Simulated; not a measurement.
# ZrNbN2 (R-3m): further runs

The runs below take ZrNbN2 through single point, equation of state, band structure, with LDA, r2SCAN.

Everything below comes from runs of the program. Logs are shortened: lines on timing, memory, paths and dates and some standing lists are left out, and cuts for length are marked.

### Step 1. Starting point

It takes space group R-3m (No. 166, trigonal). The conventional cell has a = 3.223 Å, b = 3.223 Å, c = 15.518 Å, α = 90.00°, β = 90.00°, γ = 120.00°. Nb (site symmetry -3m) is surrounded by 6 N at 2.26 Å. Around Zr (site symmetry -3m) lie 6 N at 2.27 Å. N (site symmetry 3m) is surrounded by 3 Nb at 2.26 Å and 3 Zr at 2.27 Å.

The cell comes from a database or a generator and needn't be the stable form of this composition.

### Step 2. Single point, LDA, 10.94 Å³/atom (volume scaled by 0.94)

input.yaml

```yaml
crystal:
  lattice:
    - [1.5787020071, 0.9114640287, 5.0671075647]
    - [-1.5787020071, 0.9114640287, 5.0671075647]
    - [0.0, -1.8229280575, 5.0671075647]
  atoms:
    - { symbol: Nb, position: [0.0, 0.0, 0.0] }
    - { symbol: Zr, position: [0.5, 0.5, 0.5] }
    - { symbol: "N", position: [0.250783, 0.250783, 0.250783] }
    - { symbol: "N", position: [0.749217, 0.749217, 0.749217] }
hamiltonian:
  xc: lda
  pseudopotentials: { kind: paw }
kpoints:
  mp_grid: { grid: [10, 10, 10] }
scf:
  occupations: { method: fermi_dirac, width: 0.05 }
output:
  forces: true
  stress: true
  eigenvalues: true
  write_density: true
  write_potential: true
  elf: true
  volumetric_format: npy
```

Potentials or basis: built-in PAW.

Command:

```console
> dft run input.yaml --threads 2 --pin off --max-ram 5632MiB --backend cpu --events-out ev --progress --plain --runs-dir out
```

Standard output:

```text
Warning: RAYON_NUM_THREADS=2 ignored (pool sized by the plan → 2); use --threads N
basis.fft_grid_basis auto: the FFT boxes are laid along the combinations [[1, -1, 0], [0, 1, 0], [0, -1, 1]] of the cell's own vectors, 3.157, 5.385 and 3.157 Å long. The dense box has 24×36×24 points. Along the cell's own vectors, as sized, it would have 36×36×36, 2.25 times as many. Of the 12 symmetry operations that the crystal satisfies within crystal.symmetry.tolerance (time reversal apart; of a slab, those that keep its plane) the dense box along the cell's own vectors carries 12, and the one as laid loses 8 of those. basis.fft_grid_basis: typed keeps the cell's own vectors: state it where this run's energies or levels are differenced outside the engine with another run's, or held beside a run that keeps those vectors. Those combinations have planes normal to reciprocal vector 3, as the cell's own vectors have. Each planar average written beside output.write_density, output.write_potential has a row for each plane of the box: 24. The volumetric files lie along those combinations, not along the cell's own vectors: a cube or XSF file states them, and fields.json those of NumPy files.
Engine: dft, aarch64-unknown-linux-gnu
Pseudopotentials: kind: paw
Pseudopotential: Nb, paw, valence charge 13, recommended cutoff 420 eV (normal), Nb.paw
Pseudopotential: Zr, paw, valence charge 12, recommended cutoff 420 eV (normal), Zr.paw
Pseudopotential: N, paw, valence charge 5, recommended cutoff 420 eV (normal), N.paw
Functional definition: SPW92
  exchange = slater_x
  correlation = pw_c
Crystal: 4 atoms, lattice volume = 43.747 Å³
Basis set: ecut = 420 eV, 833 PW (Γ), FFT grids on a1−a2, a2, −a2+a3
Bands: 22, of which v1, the nominal top of the filled ones, is band 18 counted from 1 (17 counted from 0)
Symmetry: 12 space group operations
Space group: R-3m (ITA 166), of the structure as read, at distance tolerance 3.5e-5 Å
k-points: 116 of 1000
Non-local potential: Nb, projectors of the file, l = 0: 3, l = 1: 2, l = 2: 2, l = 3: 1
Non-local potential: Zr, projectors of the file, l = 0: 3, l = 1: 2, l = 2: 2, l = 3: 2
Non-local potential: N, projectors of the file, l = 0: 2, l = 1: 2, l = 2: 1
PAW form: soft (Blöchl's): semilocal exchange-correlation on the pseudo side does not see the compensation charge
PAW frozen core: Nb, regenerated for the run's functional, and the local potential with it (the file was generated under x = pbe(κ = 0.804, μ = 0.2195149727645171), c = pbe(β = 0.06672455060314922))
PAW frozen core: Zr, regenerated for the run's functional, and the local potential with it (the file was generated under x = pbe(κ = 0.804, μ = 0.2195149727645171), c = pbe(β = 0.06672455060314922))
PAW frozen core: N, regenerated for the run's functional, and the local potential with it (the file was generated under x = pbe(κ = 0.804, μ = 0.2195149727645171), c = pbe(β = 0.06672455060314922))
PAW one-centre angular grid: Nb, 590 points (default); XC on 64 Gauss nodes
PAW one-centre angular grid: Zr, 590 points (default); XC on 64 Gauss nodes
PAW one-centre angular grid: N, 110 points (default); XC on 64 Gauss nodes
Initial density: superposition of atomic densities (neutral atoms: chi_scale 0, normalization atom), corrected by the library's trained network
Initial wavefunctions: pseudopotential atomic-orbital guess
Functional: x = slater, c = lda
SCF iter   1: F=—  HF=-9274.321068 eV  |F-HF|=—  |Δ(HF+E_count)|=         —  Δρ=1.00e-2  dr2=4.10e-2  ethr=1.77e-3  ⟨swp⟩=5.6  Hψ=11415  notcnv=0
preconditioner: auto → Kerker (q_TF=auto, 2.629 Å⁻¹)  [metal: Δε(μ)=0.032 eV  Ē_g=9.145 eV  σ=0.050 eV  W_gap=0.16  n_scr=16 (ndim 8)  ℏωp=24.5 eV  f_vac=0.000  D(μ)=1.53/eV (n_scr^D=16)]
SCF iter   2: F=—  HF=-9274.312567 eV  |F-HF|=—  |Δ(HF+E_count)|=   8.50e-3  Δρ=3.66e-3  dr2=1.85e-3  ethr=1.17e-4  ⟨swp⟩=2.1  Hψ=4056  notcnv=0
SCF iter   3: F=—  HF=-9274.312300 eV  |F-HF|=—  |Δ(HF+E_count)|=   2.67e-4  Δρ=1.92e-3  dr2=6.50e-4  ethr=5.29e-6  ⟨swp⟩=1.8  Hψ=2928  notcnv=0
SCF iter   4: F=—  HF=-9274.312167 eV  |F-HF|=—  |Δ(HF+E_count)|=   1.33e-4  Δρ=2.15e-4  dr2=1.60e-5  ethr=1.86e-6  ⟨swp⟩=2.2  Hψ=3572  notcnv=0
SCF iter   5: F=—  HF=-9274.312164 eV  |F-HF|=—  |Δ(HF+E_count)|=   2.56e-6  Δρ=9.57e-5  dr2=3.98e-6  ethr=4.57e-8  ⟨swp⟩=2.0  Hψ=4164  notcnv=0
SCF iter   6: F=—  HF=-9274.312164 eV  |F-HF|=—  |Δ(HF+E_count)|=   7.47e-7  Δρ=3.57e-5  dr2=5.35e-7  ethr=1.14e-8  ⟨swp⟩=2.1  Hψ=3130  notcnv=0
SCF iter   7: F=-9274.312163 eV  HF=-9274.312163 eV  |F-HF|=1.07e-8  |Δ(HF+E_count)|=   1.17e-7  Δρ=3.76e-6  dr2=1.40e-8  ethr=2.86e-10  ⟨swp⟩=8.6  Hψ=15281  notcnv=0
SCF 1 converged in 7 iterations: F = -9274.312163 eV  dr2 = 1.40e-8
SCF converged after 7 iterations
Free energy (F): -9274.312163 eV
Harris-Foulkes:  -9274.312163 eV  (|F-HF|=1.07e-8)
Internal energy: -9274.299728 eV  (E = F + TS)
E sigma→0 (E₀):  -9274.305946 eV
Entropy (-TS):   -0.012435 eV (-3.109 meV/atom)
Fermi energy:    19.399098 eV
--- Per-component energies (eV) ---
  E_band       = -24.107572
  E_kinetic    = 1000.472098
  E_local      = -1326.700564  (includes V_loc(G=0)·N_el)
  E_nonlocal   = 298.307760
  E_hartree    = 399.544552
  E_xc         = -459.301856
  E_vxc        = -562.401235  (∫ρ·V_xc dr)
  E_paw        = -6049.330852  (= ΣΔE_a)
  E_vpaw       = -232.875928  (= ΣTr[D̂ρ^β])
  E_aug_tail   = 0.000205  (compensation charges beyond the density's cutoff)
  E_ewald      = -3138.247255
  E_core_change = 0.956183  (= ΣΔE_core)
  E_smearing   = -0.012435  (= −TS)
  E_closure    = 0.000000  (closes the sum)
  Σ components = -9274.312163   (vs F -9274.312163, Δ=0.00e0)
--- Forces (eV/Å), atoms counted from 1 ---
  atom   1  Nb     0.00000000     0.00000000    -0.00000000
  atom   2  Zr     0.00000000     0.00000000    -0.00000000
  atom   3  N     -0.00000000    -0.00000000     0.17023890
  atom   4  N      0.00000000     0.00000000    -0.17023890
  max |Σ_I F_I| component: 2.78e-17 eV/Å
--- Stress (GPa, compression-positive) ---
       -1.264215       0.000000       0.000000
        0.000000      -1.264215      -0.000000
        0.000000      -0.000000       0.682786
  P = ⅓ Tr σ = -0.6152 GPa (-6.152 kbar)
--- Band table (eV; the first three rows and the last of 116) ---
  k-point 0: bands = ["-36.4804", "-29.9540", "-12.8469", "-12.3720", "-12.3720", "-8.3310", "-7.6742", "-7.6742", "2.5652", "5.2238", "10.8553", "12.7741", "12.7741", "16.3815", "16.3815", "16.4716", "18.0123", "18.0123", "18.3066", "20.1527", "20.1527", "22.0938"]
  k-point 1: bands = ["-36.4731", "-29.9414", "-12.8259", "-12.4414", "-12.3866", "-8.3163", "-7.7961", "-7.6979", "2.7736", "5.0242", "11.1254", "12.8929", "13.0169", "15.2980", "15.9376", "15.9647", "18.0143", "18.5764", "18.7798", "20.4431", "21.1088", "21.5353"]
  k-point 2: bands = ["-36.4540", "-29.9083", "-12.7713", "-12.6189", "-12.4247", "-8.2773", "-8.0999", "-7.7593", "3.2867", "4.6063", "11.7423", "13.1963", "13.5245", "13.7200", "15.1463", "15.2679", "17.8276", "19.5800", "19.8081", "20.6257", "21.2072", "21.7212"]
  k-point 115: bands = ["-36.4798", "-29.9565", "-12.7783", "-12.3717", "-12.3717", "-8.4757", "-7.6758", "-7.6758", "3.7866", "3.8345", "13.0526", "13.3209", "13.8384", "13.8384", "14.2196", "14.2196", "19.1025", "19.1025", "19.1491", "19.9123", "20.3804", "20.3804"]
```

Wall time 4 s (2 threads of Arm Neoverse V2, shared host); peak memory 0.4 GiB.

What came out:

* Free energy: -9274.3122 eV
* Pressure: -0.6 GPa
* Largest force: 0.170 eV/Å
* Band gap on the k mesh: none (metal or under the smearing width)

Caveat: the pressure holds a Pulay correction of +0.5 GPa for the finite cutoff; the PAW data sets come from PBE, with cores solved anew for the run's functional, which leaves a small shift of forces and pressure.

### Step 3. Single point, LDA, 11.17 Å³/atom (volume scaled by 0.96)

input.yaml: that of step 2 with these lines changed.

```diff
@@ -2,5 +2,5 @@
   lattice:
-    - [1.5787020071, 0.9114640287, 5.0671075647]
-    - [-1.5787020071, 0.9114640287, 5.0671075647]
-    - [0.0, -1.8229280575, 5.0671075647]
+    - [1.5898199931, 0.917883001, 5.1027925965]
+    - [-1.5898199931, 0.917883001, 5.1027925965]
+    - [0.0, -1.835766002, 5.1027925965]
   atoms:
```

Potentials or basis: built-in PAW.

Command:

```console
> dft run input.yaml --threads 2 --pin off --max-ram 5632MiB --backend cpu --events-out ev --progress --plain --runs-dir out
```

Run time: 4.1 s. Hardware: 2 threads of Arm Neoverse V2, shared host; peak memory 0.4 GiB.

The run converged. Its results:

```
Free energy            : -9274.2899 eV
Pressure               : -6.9 GPa
Largest force          : 0.144 eV/Å
Band gap on the k mesh : none (metal or under the smearing width)
```

Caveat: the pressure holds a Pulay correction of +0.5 GPa for the finite cutoff; the PAW data sets come from PBE, with cores solved anew for the run's functional, which leaves a small shift of forces and pressure.

### Step 4. Single point, LDA, 11.40 Å³/atom (volume scaled by 0.98)

input.yaml: that of step 3 with these lines changed.

```diff
@@ -2,5 +2,5 @@
   lattice:
-    - [1.5898199931, 0.917883001, 5.1027925965]
-    - [-1.5898199931, 0.917883001, 5.1027925965]
-    - [0.0, -1.835766002, 5.1027925965]
+    - [1.6007846154, 0.9242134286, 5.1379853816]
+    - [-1.6007846154, 0.9242134286, 5.1379853816]
+    - [0.0, -1.8484268573, 5.1379853816]
   atoms:
@@ -21,5 +21 @@
   eigenvalues: true
-  write_density: true
-  write_potential: true
-  elf: true
-  volumetric_format: npy
```

Command:

```console
> dft run input.yaml --threads 2 --pin off --max-ram 5632MiB --backend cpu --events-out ev --progress --plain --runs-dir out
```

Wall time 3 s (2 threads of Arm Neoverse V2, shared host); peak memory 0.4 GiB.

The run converged. Its results:

- Free energy: -9274.2333 eV
- Pressure: -12.5 GPa
- Largest force: 0.120 eV/Å
- Band gap on the k mesh: none (metal or under the smearing width)

Caveat: the pressure holds a Pulay correction of +0.5 GPa for the finite cutoff; the PAW data sets come from PBE, with cores solved anew for the run's functional, which leaves a small shift of forces and pressure.

### Step 5. Single point, LDA, 11.63 Å³/atom

input.yaml: that of step 4 with these lines changed.

```diff
@@ -2,5 +2,5 @@
   lattice:
-    - [1.6007846154, 0.9242134286, 5.1379853816]
-    - [-1.6007846154, 0.9242134286, 5.1379853816]
-    - [0.0, -1.8484268573, 5.1379853816]
+    - [1.6116010558, 0.9304583034, 5.1727025522]
+    - [-1.6116010558, 0.9304583034, 5.1727025522]
+    - [0.0, -1.8609166068, 5.1727025522]
   atoms:
@@ -21 +21,5 @@
   eigenvalues: true
+  write_density: true
+  write_potential: true
+  elf: true
+  volumetric_format: npy
```

Command:

```console
> dft run input.yaml --threads 2 --pin off --max-ram 5632MiB --backend cpu --events-out ev --progress --plain --runs-dir out
```

Run time: 4.2 s. Hardware: 2 threads of Arm Neoverse V2, shared host; peak memory 0.4 GiB.

Results (log left out):

```
Free energy            : -9274.1457 eV
Pressure               : -17.5 GPa
Largest force          : 0.097 eV/Å
Band gap on the k mesh : none (metal or under the smearing width)
```

Caveat: the pressure holds a Pulay correction of +0.5 GPa for the finite cutoff; the PAW data sets come from PBE, with cores solved anew for the run's functional, which leaves a small shift of forces and pressure.

### Step 6. Single point, LDA, 11.87 Å³/atom (volume scaled by 1.02)

input.yaml: that of step 5 with these lines changed.

```diff
@@ -2,5 +2,5 @@
   lattice:
-    - [1.6116010558, 0.9304583034, 5.1727025522]
-    - [-1.6116010558, 0.9304583034, 5.1727025522]
-    - [0.0, -1.8609166068, 5.1727025522]
+    - [1.6222742215, 0.9366204585, 5.2069598588]
+    - [-1.6222742215, 0.9366204585, 5.2069598588]
+    - [0.0, -1.873240917, 5.2069598588]
   atoms:
@@ -21,5 +21 @@
   eigenvalues: true
-  write_density: true
-  write_potential: true
-  elf: true
-  volumetric_format: npy
```

Potentials or basis: built-in PAW.

Command:

```console
> dft run input.yaml --threads 2 --pin off --max-ram 5632MiB --backend cpu --events-out ev --progress --plain --runs-dir out
```

Wall time 3 s (2 threads of Arm Neoverse V2, shared host); peak memory 0.4 GiB.

Results (log left out):

| Item | Value |
| --- | --- |
| Free energy | -9274.0307 eV |
| Pressure | -22.0 GPa |
| Largest force | 0.075 eV/Å |
| Band gap on the k mesh | none (metal or under the smearing width) |

Caveat: the pressure holds a Pulay correction of +0.5 GPa for the finite cutoff; the PAW data sets come from PBE, with cores solved anew for the run's functional, which leaves a small shift of forces and pressure.

### Step 7. Single point, LDA, 12.10 Å³/atom (volume scaled by 1.04)

input.yaml: that of step 6 with these lines changed.

```diff
@@ -2,5 +2,5 @@
   lattice:
-    - [1.6222742215, 0.9366204585, 5.2069598588]
-    - [-1.6222742215, 0.9366204585, 5.2069598588]
-    - [0.0, -1.873240917, 5.2069598588]
+    - [1.6328087649, 0.94270258, 5.2407722339]
+    - [-1.6328087649, 0.94270258, 5.2407722339]
+    - [0.0, -1.8854051599, 5.2407722339]
   atoms:
```

Command:

```console
> dft run input.yaml --threads 2 --pin off --max-ram 5632MiB --backend cpu --events-out ev --progress --plain --runs-dir out
```

Run time: 2.9 s. Hardware: 2 threads of Arm Neoverse V2, shared host; peak memory 0.4 GiB.

It converged, with:

```
Free energy            : -9273.8912 eV
Pressure               : -26.0 GPa
Largest force          : 0.055 eV/Å
Band gap on the k mesh : none (metal or under the smearing width)
```

Caveat: the pressure holds a Pulay correction of +0.5 GPa for the finite cutoff; the PAW data sets come from PBE, with cores solved anew for the run's functional, which leaves a small shift of forces and pressure.

### Step 8. Single point, LDA, 12.33 Å³/atom (volume scaled by 1.06)

input.yaml: that of step 7 with these lines changed.

```diff
@@ -2,5 +2,5 @@
   lattice:
-    - [1.6328087649, 0.94270258, 5.2407722339]
-    - [-1.6328087649, 0.94270258, 5.2407722339]
-    - [0.0, -1.8854051599, 5.2407722339]
+    - [1.6432091011, 0.9487072169, 5.2741538488]
+    - [-1.6432091011, 0.9487072169, 5.2741538488]
+    - [0.0, -1.8974144338, 5.2741538488]
   atoms:
@@ -21 +21,5 @@
   eigenvalues: true
+  write_density: true
+  write_potential: true
+  elf: true
+  volumetric_format: npy
```

Command:

```console
> dft run input.yaml --threads 2 --pin off --max-ram 5632MiB --backend cpu --events-out ev --progress --plain --runs-dir out
```

It took 3.9 s on 2 threads of Arm Neoverse V2, shared host; peak memory 0.41 GiB.

The run converged. Its results:

- Free energy: -9273.7298 eV
- Pressure: -29.5 GPa
- Largest force: 0.035 eV/Å
- Band gap on the k mesh: none (metal or under the smearing width)

Caveat: the pressure holds a Pulay correction of +0.5 GPa for the finite cutoff; the PAW data sets come from PBE, with cores solved anew for the run's functional, which leaves a small shift of forces and pressure.

### Step 9. Equation of state, LDA

Potentials or basis: built-in PAW.

No new run: the results of the series are fitted here.

Results:

| Quantity | Value |
| --- | --- |
| Equilibrium volume | 10.92 Å³/atom (rough: see the caveat) |
| Bulk modulus at fixed shape and positions | 316 GPa (rough) |

Energy against volume, from the lowest point:
| volume (Å³/atom) | energy (meV/atom) |
| --- | --- |
| 10.937 | 0.00 |
| 11.170 | 5.55 |
| 11.402 | 19.72 |
| 11.635 | 41.61 |
| 11.868 | 70.36 |
| 12.100 | 105.24 |
| 12.333 | 145.58 |

Caveat: the minimum lies near or beyond the end of the volumes run; the cell was scaled at fixed shape and fractional positions, which overstates the stiffness of a crystal with free parameters, most of all of layers and chains.

### Step 10. Band structure, r2SCAN

input.yaml

```yaml
crystal:
  lattice:
    - [1.6116010558, 0.9304583034, 5.1727025522]
    - [-1.6116010558, 0.9304583034, 5.1727025522]
    - [0.0, -1.8609166068, 5.1727025522]
  atoms:
    - { symbol: Nb, position: [0.0, 0.0, 0.0] }
    - { symbol: Zr, position: [0.5, 0.5, 0.5] }
    - { symbol: "N", position: [0.250783, 0.250783, 0.250783] }
    - { symbol: "N", position: [0.749217, 0.749217, 0.749217] }
hamiltonian:
  xc: r2scan
  pseudopotentials: { kind: paw }
kpoints:
  mp_grid: { grid: [10, 10, 10] }
  band_path:
    path:
      - [[0.0, 0.0, 0.0], [0.5, 0.0, 0.0], [0.5, 0.1882375317, -0.1882375317]]
      - [[0.8117624683, 0.5, 0.1882375317], [0.5, 0.5, 0.5], [0.0, 0.0, 0.0], [0.3441187658, 0.0, -0.3441187658]]
      - [[0.6558812342, 0.3441187658, 0.0], [0.5, 0.5, 0.0], [0.6558812342, 0.6558812342, 0.1882375317], [0.5, 0.5, 0.5]]
      - [[0.5, 0.0, 0.0], [0.8117624683, 0.3441187658, 0.3441187658]]
    npoints: 14
scf:
  occupations: { method: fermi_dirac, width: 0.05 }
  n_extra_bands: 10
output:
  forces: true
  stress: true
  eigenvalues: true
  fatbands: false
```

Command:

```console
> dft run input.yaml --threads 2 --pin off --max-ram 5632MiB --backend cpu --events-out ev --progress --plain --runs-dir out
```

It took 15 s on 2 threads of Arm Neoverse V2, shared host; peak memory 0.56 GiB.

It converged, with:

- Free energy: -9534.4155 eV
- Pressure: -6.6 GPa
- Largest force: 0.052 eV/Å
- Band gap on the k mesh: none (metal or under the smearing width)

Forces in eV/Å, atoms in the order of the input:
```
Nb   0.000  0.000  0.000
Zr   0.000  0.000  0.000
N    0.000  0.000 -0.052
N    0.000  0.000  0.052
```

Stress tensor (GPa, compression positive):
```
-7.16  0.00  0.00
 0.00 -7.16  0.00
 0.00  0.00 -5.55
```

Levels at the corners of the path, in eV from the Fermi level:
```
point  band 13  band 14  band 15  band 16  band 17  band 18  band 19  band 20  band 21  band 22
    Γ    -6.64    -3.23    -3.23    -3.15    -1.30    -1.30    -1.02     0.80     0.80     2.51
    L    -5.89    -5.76    -5.50    -5.37    -1.41    -0.60     1.88     2.06     3.51     3.68
   B1    -5.85    -5.67    -5.63    -5.61    -0.43    -0.22     1.27     2.52     3.05     3.13
    B    -5.85    -5.67    -5.63    -5.61    -0.43    -0.22     1.27     2.52     3.05     3.13
    Z    -5.59    -5.59    -5.27    -5.27    -0.31    -0.31    -0.29     0.59     0.99     0.99
    Γ    -6.64    -3.23    -3.23    -3.15    -1.30    -1.30    -1.02     0.80     0.80     2.51
    X    -5.85    -5.75    -5.59    -5.57    -0.48     0.52     0.68     2.61     2.68     3.31
    Q    -5.85    -5.75    -5.59    -5.57    -0.48     0.52     0.68     2.61     2.68     3.31
    F    -6.42    -5.42    -4.13    -3.86    -3.77     1.71     1.92     2.51     2.63     3.97
   P1    -6.31    -5.69    -4.50    -4.04    -3.35     1.69     1.70     2.19     2.63     3.82
    Z    -5.59    -5.59    -5.27    -5.27    -0.31    -0.31    -0.29     0.59     0.99     0.99
    L    -5.89    -5.76    -5.50    -5.37    -1.41    -0.60     1.88     2.06     3.51     3.68
    P    -6.31    -5.69    -4.50    -4.04    -3.35     1.69     1.70     2.19     2.63     3.82
```

Caveat: the PAW data sets come from PBE, with cores solved anew for the run's functional, which leaves a small shift of forces and pressure.
